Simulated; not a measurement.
HfB:

```
Hf B
1.0
     0.00000    2.31000    2.31000
     2.31000    0.00000    2.31000
     2.31000    2.31000    0.00000
Hf B
1 1
Direct
  0.50000 0.50000 0.50000
  0.00000 0.00000 0.00000
```

Program: an electronic-structure code. Alike in all runs: potentials or basis built-in PAW; cell as given; smearing fermi-dirac 0.05 eV; the mesh is coarse, so values aren't converged.

Problem. Order these runs on this cell by their pressure, lowest first.
A. level B3LYP; spin off; k mesh 5 × 5 × 5; cutoff (eV) 420
B. level HSE06; spin SOC, no magnetisation; k mesh 4 × 4 × 4; cutoff (eV) 420
C. level r2SCANh; spin off; k mesh 5 × 5 × 5; cutoff (eV) 500
D. level HF; spin off; k mesh 5 × 5 × 5; cutoff (eV) 420
E. level HSEsol; spin off; k mesh 5 × 5 × 5; cutoff (eV) 420; points for each segment of the path 4

Solution. E (26.3 GPa), C (30.0 GPa), B (31.7 GPa), A (35.7 GPa), D (51.1 GPa).

Caveats: all runs use coarse meshes; the PAW data sets come from PBE, with cores solved anew for the run's functional, which leaves a small shift of forces and pressure; the thresholds are loose for stress; the pressure on the cell as given is tens of GPa (some runs); so large a pressure means that the cell lies far from this level's equilibrium, or that cutoff or potentials fall short (some runs).

Time and hardware: 5 timed runs behind this (inputs of 2 atoms) needed 12 to 53 s of wall time each (median 19 s), on 2 threads of AMD EPYC 7R13 (Zen 3) or Arm Neoverse V2, plus one NVIDIA H100 GPU for 4 of the runs. The hosts were shared, and the program was a development build.
